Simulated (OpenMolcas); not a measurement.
**Rh²⁺ among point charges: CASSCF and CASPT2 levels and susceptibility**

How does a field of 6 point charges split the states of Rh²⁺, and what χT follows?

Method: state-averaged CASSCF and CASPT2, spin-orbit coupling by RASSI with atomic mean-field integrals. Code: OpenMolcas 26.06.

### 1 The atom as given

- Species: Rh²⁺ (rhodium, Z = 45, 43 electrons)
- Basis: ANO-RCC-VTZP [7s6p4d2f1g], 68 functions
- Scalar Hamiltonian: DKH2, point nucleus
- Inactive shells: 1s 2s 2p 3s 3p 3d 4s 4p
- Active space: 7 electrons in 5 orbitals (4d)
- Some configurations of this space: 4d7
- Orbitals: optimised for each spin and parity, averaged over all roots

Outer shells as boxes (Hund's rule):

4d7
```
4d [↑↓][↑↓][↑ ][↑ ][↑ ]
```

The ion sits among 6 point charges of -1.7 e arranged as an octahedron (Oh), 2.27 Å from the ion.

The work runs as a chain of OpenMolcas steps in one folder; each step below is one input file. Labels, J, g values, rates, χT and fits are worked out afterwards by a script from the matrices that RASSI stores. The input lists half of the charges; inversion (Group=XYZ) makes the rest.

### 2 One- and two-electron integrals

a.inp reads:

```
&GATEWAY
Coord
1

Rh 0.0 0.0 0.0
Basis=ANO-RCC-VTZP
Group=XYZ
NoMove
AngMom=0.0 0.0 0.0
AMFI
XField
3 Angstrom 0
2.270000 0.000000 0.000000 -1.700000
0.000000 2.270000 0.000000 -1.700000
0.000000 0.000000 2.270000 -1.700000
&SEWARD
```

Started as:

```
$ OMP_NUM_THREADS=1 MOLCAS_MEM=1689 MOLCAS_PROJECT=a pymolcas a.inp > a.log
```

The log of the run:

```text
Basis set label: RH.ANO-RCC...7S6P4D2F1G.

      Electronic valence basis set:
      ------------------
      Associated Effective Charge  45.000000 au
      Associated Actual Charge     45.000000 au
      Nuclear Model: Point charge

      Shell  nPrim  nBasis  Cartesian Spherical Contaminant
         s      21       7        X
         p      18       6        X
         d      13       4                 X
         f       6       2                 X
         g       4       1                 X
                  Relativistic Douglas-Kroll-Hess integrals:
                    - DKH order of Hamiltonian: 2
                    - DKH order of Properties : 0
                  Atomic mean-field integrals
```

### 3 CASSCF: quartets of even parity, 10 roots

a.inp reads:

```
&RASSCF
FileOrb=start.orb
Symmetry=1
Spin=4
nActEl=7 0 0
Inactive=9 9
Ras2=5 0
CIRoot=10 10 1
SDav=10
CIMx=300
Iter=120 100
PrWF=0.3
OrbListing=Nothing
MaxOrb=0
>>> COPY $Project.JobIph JOB001
```

Started as:

```
$ OMP_NUM_THREADS=1 MOLCAS_MEM=1689 MOLCAS_PROJECT=a pymolcas a.inp > a.log
```

start.orb holds the contracted functions of the basis, ordered by shell, or the orbitals of the step before.

The log of the run:

```text
Wave function specifications:
      -----------------------------

      Number of closed shell electrons          36
      Number of electrons in active shells       7
      Max number of holes in RAS1 space          0
      Max nr of electrons in RAS3 space          0
      Number of inactive orbitals               18
      Number of active orbitals                  5
      Number of secondary orbitals              45
      Spin quantum number                      1.5
      State symmetry                             1
Orbital specifications:
      -----------------------

      Symmetry species                           1   2
                                                ag  au
      Frozen orbitals                            0   0
      Inactive orbitals                          9   9
      Active orbitals                            5   0
      RAS1 orbitals                              0   0
      RAS2 orbitals                              5   0
      RAS3 orbitals                              0   0
      Secondary orbitals                        22  23
      Deleted orbitals                           0   0
      Number of basis functions                 36  32
      Number of CSFs                            10
      Number of root(s) required                10
      Iter CI   SX   CI       RASSCF       Energy    max ROT     max BLB   max BLB  Level Ln srch  Step   QN
          iter iter root      energy       change     param      element    value   shift minimum  type update
 Nr of preliminary CI iterations:   1
      Total energies have been shifted. Add                -4000.00 au
        1   1    9    0  -784.26287580    0.00E+00   1.22E-01*  14  22 1  2.67E-01*  0.18   0.00    SX    NO
        2   1    9    0  -784.35780301   -9.49E-02*  2.28E-02    8  14 2  1.18E-01*  0.31   0.00    SX    NO
        3   1    9    0  -784.36938410   -1.16E-02*  1.43E-02    9  17 1  3.57E-02*  0.26   0.00    SX    NO
        4   1    9    0  -784.37121481   -1.83E-03*  5.27E-03    9  15 2  1.98E-02*  0.29   0.00    SX    NO
        5   1    8    0  -784.37157222   -3.57E-04*  1.61E-03    8  14 2 -7.90E-03*  0.28   0.70    QN   YES
        6   1    7    0  -784.37165702   -8.48E-05*  2.64E-04   12  20 1  5.61E-04*  0.28   1.02    QN   YES
        7   1    7    0  -784.37165748   -4.55E-07*  1.25E-04   14  22 1  1.59E-04*  0.28   1.47    LS   YES
        8   1    6    0  -784.37165753   -5.20E-08*  2.75E-05   13  21 1 -6.30E-05   0.28   1.00    QN   YES
        9   1    5    0  -784.37165754   -7.49E-09   5.51E-06   10  18 1 -7.82E-06   0.28   1.12    QN   YES
      Convergence after  9 iterations
       10   1    5    0  -784.37165754   -2.07E-10   5.51E-06    8  14 2 -2.48E-06   0.28   1.12    QN   YES
      Natural orbitals and occupation numbers for root  1
      sym 1:   1.108885   1.891115   1.000000   1.891115   1.108885
      Natural orbitals and occupation numbers for root  2
      sym 1:   1.919902   1.919902   1.080098   1.080098   1.000000
      Natural orbitals and occupation numbers for root  3
      sym 1:   1.920168   1.079832   1.079832   1.920168   1.000000
::    RASSCF root number  1 Total energy:  -4784.40590439
::    RASSCF root number  2 Total energy:  -4784.40590439
::    RASSCF root number  3 Total energy:  -4784.40590439
::    RASSCF root number  4 Total energy:  -4784.38541598
::    RASSCF root number  5 Total energy:  -4784.38541598
::    RASSCF root number  6 Total energy:  -4784.38541598
::    RASSCF root number  7 Total energy:  -4784.36093400
::    RASSCF root number  8 Total energy:  -4784.32722675
::    RASSCF root number  9 Total energy:  -4784.32722675
::    RASSCF root number 10 Total energy:  -4784.32722675
```

### 4 CASSCF: doublets of even parity, 40 roots

a.inp reads:

```
&RASSCF
FileOrb=start.orb
Symmetry=1
Spin=2
nActEl=7 0 0
Inactive=9 9
Ras2=5 0
CIRoot=40 40 1
SDav=40
CIMx=300
Iter=120 100
PrWF=0.3
OrbListing=Nothing
MaxOrb=0
>>> COPY $Project.JobIph JOB002
```

The log of the run:

```text
Wave function specifications:
      -----------------------------

      Number of closed shell electrons          36
      Number of electrons in active shells       7
      Max number of holes in RAS1 space          0
      Max nr of electrons in RAS3 space          0
      Number of inactive orbitals               18
      Number of active orbitals                  5
      Number of secondary orbitals              45
      Spin quantum number                      0.5
      State symmetry                             1
Orbital specifications:
      -----------------------

      Symmetry species                           1   2
                                                ag  au
      Frozen orbitals                            0   0
      Inactive orbitals                          9   9
      Active orbitals                            5   0
      RAS1 orbitals                              0   0
      RAS2 orbitals                              5   0
      RAS3 orbitals                              0   0
      Secondary orbitals                        22  23
      Deleted orbitals                           0   0
      Number of basis functions                 36  32
      Number of CSFs                            40
      Number of root(s) required                40
      Iter CI   SX   CI       RASSCF       Energy    max ROT     max BLB   max BLB  Level Ln srch  Step   QN
          iter iter root      energy       change     param      element    value   shift minimum  type update
 Nr of preliminary CI iterations:   1
      Total energies have been shifted. Add                -4000.00 au
        1   1    8    0  -784.27800095    0.00E+00  -5.64E-03   13  21 1 -9.21E-03*  0.28   0.00    SX    NO
        2   1    8    0  -784.27826025   -2.59E-04* -7.45E-04    7  13 2 -4.99E-03*  0.27   0.00    SX    NO
        3   1    8    0  -784.27828095   -2.07E-05*  6.27E-04   13  21 1 -1.25E-03*  0.27   0.00    SX    NO
        4   1    7    0  -784.27828361   -2.65E-06*  1.41E-04    7  13 2 -7.63E-04*  0.27   0.00    SX    NO
        5   1    7    0  -784.27828405   -4.46E-07*  7.01E-05    9  17 1 -2.45E-04*  0.27   0.71    QN   YES
        6   1    5    0  -784.27828416   -1.05E-07*  1.40E-05   13  21 1 -2.28E-05   0.27   1.04    QN   YES
        7   1    5    0  -784.27828416   -1.53E-09   4.55E-06   14  22 1  5.22E-06   0.27   1.33    QN   YES
      Convergence after  7 iterations
        8   1    5    0  -784.27828416   -1.36E-10   4.55E-06   14  22 1  1.01E-06   0.27   1.33    QN   YES
      Natural orbitals and occupation numbers for root  1
      sym 1:   1.932452   1.937055   1.025149   1.895878   0.209467
      Natural orbitals and occupation numbers for root  2
      sym 1:   1.911138   1.947712   0.209467   1.906534   1.025149
      Natural orbitals and occupation numbers for root  3
      sym 1:   1.890974   1.896745   1.027990   1.081841   1.102450
::    RASSCF root number  1 Total energy:  -4784.34884338
::    RASSCF root number  2 Total energy:  -4784.34884338
::    RASSCF root number  3 Total energy:  -4784.33403652
::    RASSCF root number  4 Total energy:  -4784.33403652
::    RASSCF root number  5 Total energy:  -4784.33403652
::    RASSCF root number  6 Total energy:  -4784.33227961
::    RASSCF root number  7 Total energy:  -4784.33227961
::    RASSCF root number  8 Total energy:  -4784.33227961
::    RASSCF root number  9 Total energy:  -4784.32093323
::    RASSCF root number 10 Total energy:  -4784.31365047
::    RASSCF root number 11 Total energy:  -4784.31365047
::    RASSCF root number 12 Total energy:  -4784.31365047
::    RASSCF root number 13 Total energy:  -4784.30456538
::    RASSCF root number 14 Total energy:  -4784.30456538
::    RASSCF root number 15 Total energy:  -4784.30456538
::    RASSCF root number 16 Total energy:  -4784.30429689
::    RASSCF root number 17 Total energy:  -4784.30429689
::    RASSCF root number 18 Total energy:  -4784.30429689
::    RASSCF root number 19 Total energy:  -4784.29761082
::    RASSCF root number 20 Total energy:  -4784.29761082
::    RASSCF root number 21 Total energy:  -4784.28686813
::    RASSCF root number 22 Total energy:  -4784.28686813
::    RASSCF root number 23 Total energy:  -4784.28686813
::    RASSCF root number 24 Total energy:  -4784.28581392
::    RASSCF root number 25 Total energy:  -4784.28581392
::    RASSCF root number 26 Total energy:  -4784.28581392
::    RASSCF root number 27 Total energy:  -4784.28539894
::    RASSCF root number 28 Total energy:  -4784.28539894
::    RASSCF root number 29 Total energy:  -4784.24348571
::    RASSCF root number 30 Total energy:  -4784.24348571
```

### 5 RASSI: spin-orbit coupling between the states

a.inp reads:

```
&RASSI
NrOfJobIphs=2 10 40
1 2 3 4 5 6 7 8 9 10
1 2 3 4 5 6 7 8 9 10 11 12 13 14 15 16 17 18 19 20 21 22 23 24 25 26 27
28 29 30 31 32 33 34 35 36 37 38 39 40
IphNames
JOB001
JOB002
EJob
SpinOrbit
DIPRint=1.0
SOCoupling=1000.0
Subsets=2
Property=9
'ANGMOM' 1 'ANGMOM' 2 'ANGMOM' 3 'MLTPL  1' 1 'MLTPL  1' 2 'MLTPL  1' 3
'AMFI' 1 'AMFI' 2 'AMFI' 3
SOProperty=3
'ANGMOM' 1 'ANGMOM' 2 'ANGMOM' 3
```

The log of the run:

```text
SPIN-FREE ENERGIES:
  (Shifted by EMIN (a.u.) =      -4784.4059043852)

 SF State       Relative EMIN(au)   Rel lowest level(eV)    D:o, cm**(-1)      L_eff

     1             0.0000000000        0.0000000000              0.0000         3.0
     2             0.0000000000        0.0000000000              0.0000         3.0
     3             0.0000000000        0.0000000000              0.0000         3.0
     4             0.0204884011        0.5575177967           4496.6843         3.0
     5             0.0204884011        0.5575177967           4496.6843         3.0
     6             0.0204884011        0.5575177967           4496.6843         3.0
     7             0.0449703875        1.2237065837           9869.8592         3.0
    11             0.0570610077        1.5527091190          12523.4436         4.0
    12             0.0570610077        1.5527091190          12523.4436         4.0
    13             0.0718678668        1.9556242827          15773.1736         4.3
    14             0.0718678668        1.9556242827          15773.1736         4.3
    15             0.0718678668        1.9556242827          15773.1736         4.3
    16             0.0736247720        2.0034321081          16158.7697         3.9
    17             0.0736247720        2.0034321081          16158.7697         3.9
    18             0.0736247720        2.0034321081          16158.7697         3.9
    10             0.0786776326        2.1409274506          17267.7444         1.0
     8             0.0786776326        2.1409274506          17267.7444         1.0
     9             0.0786776326        2.1409274506          17267.7444         1.0
    19             0.0849711542        2.3121828965          18649.0127         4.0
    20             0.0922539113        2.5103568140          20247.3932         2.8
    21             0.0922539113        2.5103568140          20247.3932         2.8
    22             0.0922539113        2.5103568140          20247.3932         2.8
    23             0.1013390007        2.7575746908          22241.3398         4.5
    24             0.1013390007        2.7575746908          22241.3398         4.5
    25             0.1013390007        2.7575746908          22241.3398         4.5
    26             0.1016074946        2.7648807806          22300.2674         4.7
    27             0.1016074946        2.7648807806          22300.2674         4.7
    28             0.1016074946        2.7648807806          22300.2674         4.7
    29             0.1082935626        2.9468179596          23767.6897         4.3
    30             0.1082935626        2.9468179596          23767.6897         4.3
    31             0.1190362582        3.2391415982          26125.4389         3.0
    32             0.1190362582        3.2391415982          26125.4389         3.0
    33             0.1190362582        3.2391415982          26125.4389         3.0
    34             0.1200904655        3.2678280416          26356.8106         4.2
    35             0.1200904655        3.2678280416          26356.8106         4.2
    36             0.1200904655        3.2678280416          26356.8106         4.2
    37             0.1205054441        3.2791201833          26447.8879         3.1
    38             0.1205054441        3.2791201833          26447.8879         3.1
    39             0.1624186741        4.4196372753          35646.7786         3.0
    40             0.1624186741        4.4196372753          35646.7786         3.0
Eigenvalues of complex Hamiltonian:
   -----------------------------------
  (Shifted by EMIN (a.u.) =      -4784.4059043852)

 SO State       Relative EMIN(au)   Rel lowest level(eV)    D:o, cm**(-1)     J-value

     1            -0.0082276649        0.0000000000              0.0000         3.5
     2            -0.0082276649        0.0000000000              0.0000         3.5
     3            -0.0051865413        0.0827531889            667.4495         2.9
     4            -0.0051865413        0.0827531889            667.4495         3.1
     5            -0.0051865413        0.0827531889            667.4495         3.8
     6            -0.0051865413        0.0827531889            667.4495         3.5
     7             0.0000167974        0.2243432489           1809.4503         3.1
     8             0.0000167974        0.2243432489           1809.4503         2.8
     9             0.0000167974        0.2243432488           1809.4503         3.1
    10             0.0000167974        0.2243432489           1809.4503         2.8
    11             0.0032203229        0.3115156169           2512.5429         2.4
    12             0.0032203229        0.3115156169           2512.5429         2.4
    13             0.0189992550        0.7408822332           5975.6182         2.9
    14             0.0189992550        0.7408822332           5975.6182         2.9
    15             0.0190282028        0.7416699430           5981.9715         2.6
    16             0.0190282028        0.7416699430           5981.9715         2.6
    17             0.0190282028        0.7416699430           5981.9715         3.0
    18             0.0190282028        0.7416699430           5981.9715         3.1
    19             0.0212669892        0.8025904261           6473.3283         2.1
    20             0.0212669892        0.8025904261           6473.3283         2.1
    21             0.0212669892        0.8025904261           6473.3283         2.3
    22             0.0212669892        0.8025904261           6473.3283         2.3
    23             0.0226615148        0.8405373992           6779.3913         2.4
    24             0.0226615148        0.8405373992           6779.3913         2.4
    25             0.0459333082        1.4737951596          11886.9596         2.3
    26             0.0459333082        1.4737951596          11886.9596         2.3
    27             0.0459333082        1.4737951596          11886.9596         2.3
    28             0.0459333082        1.4737951596          11886.9596         2.3
    29             0.0554484958        1.7327166049          13975.3019         3.4
    30             0.0554484958        1.7327166049          13975.3019         3.3
    31             0.0554484958        1.7327166049          13975.3019         3.3
    32             0.0554484958        1.7327166049          13975.3019         3.4
    33             0.0676760532        2.0654453911          16658.9406         3.9
    34             0.0676760532        2.0654453911          16658.9406         4.0
    35             0.0676760532        2.0654453912          16658.9406         3.3
    36             0.0676760532        2.0654453912          16658.9406         3.4
    37             0.0728230788        2.2055030930          17788.5821         2.0
    38             0.0728230788        2.2055030930          17788.5821         2.0
    39             0.0728230788        2.2055030930          17788.5821         2.0
    40             0.0728230788        2.2055030930          17788.5821         2.0
    41             0.0737687860        2.2312370955          17996.1408         3.6
Weights of the five most important spin-orbit-free states for each spin-orbit state.

 SO State  Total energy (au)           Spin-free states, spin, and weights
 -------------------------------------------------------------------------------------------------------
    1        -0.008228       1 1.5  0.3246    3 1.5  0.3246    2 1.5  0.3246   19 0.5  0.0065    6 1.5  0.0053
    2        -0.008228       1 1.5  0.3246    3 1.5  0.3246    2 1.5  0.3246   19 0.5  0.0065    6 1.5  0.0053
    3        -0.005187       3 1.5  0.4797    2 1.5  0.2657    1 1.5  0.1728    5 1.5  0.0283    4 1.5  0.0223
    4        -0.005187       2 1.5  0.3846    3 1.5  0.3179    1 1.5  0.2159    5 1.5  0.0245    4 1.5  0.0240
    5        -0.005187       1 1.5  0.4470    2 1.5  0.2611    3 1.5  0.2101    6 1.5  0.0278    4 1.5  0.0240
    6        -0.005187       1 1.5  0.3886    2 1.5  0.3130    3 1.5  0.2167    6 1.5  0.0252    5 1.5  0.0220
    7         0.000017       3 1.5  0.3679    2 1.5  0.3252    1 1.5  0.1640    6 1.5  0.0592    4 1.5  0.0403
    8         0.000017       1 1.5  0.4134    2 1.5  0.2329    3 1.5  0.2108    5 1.5  0.0511    4 1.5  0.0474
    9         0.000017       3 1.5  0.3612    2 1.5  0.3389    1 1.5  0.1569    6 1.5  0.0511    4 1.5  0.0413
   10         0.000017       1 1.5  0.4085    2 1.5  0.2458    3 1.5  0.2028    5 1.5  0.0585    4 1.5  0.0355
   11         0.003220       1 1.5  0.3239    2 1.5  0.3239    3 1.5  0.3239    6 1.5  0.0082    5 1.5  0.0082
   12         0.003220       1 1.5  0.3239    3 1.5  0.3239    2 1.5  0.3239    6 1.5  0.0082    4 1.5  0.0082
```

Time for these steps: 11 s (1 thread of Arm Neoverse V1, shared host).

States without spin-orbit coupling:

```csv
state,degeneracy,E (cm-1),free-ion L (%)
4T1,3,0,F (98)
4T2,3,4497,F (100)
4A2,1,9870,F (100)
2E,2,12523,G (59)
2T1,3,15773,G (71)
2T2,3,16159,G (86)
4T1,3,17268,P (98)
2A1,1,18649,G (100)
2T1,3,20247,P (68)
2T2,3,22241,H (72)
2T1,3,22300,H (79)
2E,2,23768,H (66)
2T2,3,26125,D (74)
2T1,3,26357,H (63)
2E,2,26448,D (56)
2T2,3,35647,F (97)
2T1,3,36261,F (94)
2A2,1,36613,F (100)
2E,2,54951,D (100)
2T2,3,55467,D (97)
```

With spin-orbit coupling:

```csv
E (cm-1),Degeneracy,Label,2S+1,g
0.0,2,Γ6,4,4.76 4.76 4.76
667.4,4,Γ8,4,
1809,4,Γ8,4,
2513,2,Γ7,4,0.25 0.25 0.25
5976,2,Γ6,4,2.78 2.78 2.78
5982,4,Γ8,4,
6473,4,Γ8,4,
6779,2,Γ7,4,2.20 2.20 2.20
11887,4,Γ8,4,
13975,4,Γ8,2,
16659,4,Γ8,2,
17789,4,Γ8,2,
17996,2,Γ6,2,0.12 0.12 0.12
18071,2,Γ7,4,1.90 1.90 1.90
18317,4,Γ8,4,
18550,4,Γ8,2,
18937,2,Γ7,2,0.87 0.87 0.87
19512,2,Γ6,4,2.36 2.36 2.36
20105,2,Γ6,2,1.41 1.41 1.41
22271,4,Γ8,2,
23635,2,Γ7,2,2.69 2.69 2.69
23640,2,Γ6,2,1.49 1.49 1.49
23851,4,Γ8,2,
23881,2,Γ6,2,2.72 2.72 2.72
```

Principal g values are given for doublets only; a zero marks a field direction without first-order Zeeman splitting.

Powder χT (cm³ K/mol): 2.14 at 2 K, 2.16 at 5 K, 2.19 at 10 K, 2.25 at 20 K, 2.43 at 50 K, 2.73 at 100 K, 3.02 at 150 K, 3.29 at 200 K, 3.52 at 250 K, 3.71 at 300 K.

A ligand-field fit to the states below 45000 cm-1 gives 10Dq = 4940 cm-1, B = 901 cm-1 and C = 3612 cm-1 (C/B = 4.01), with a deviation of 169 cm-1.

Orbitals of the lowest block (energies include the constant potential of the surroundings):

```csv
shell,space,energy (hartree),mean occupation,⟨r²⟩ (bohr²)
1s,inactive,-855.8687,2.000,0.00140
2s,inactive,-125.7546,2.000,0.0236
2p,inactive,-112.3635,6.000,0.0187
3s,inactive,-22.4668,2.000,0.173
3p,inactive,-17.9360,6.000,0.175
3d,inactive,-10.6735,10.000,0.163
4s,inactive,-2.1185,2.000,1.10
4p,inactive,-0.7381,6.000,1.34
4d,RAS2,,7.000,2.48
```

[end of part 1 of 2]
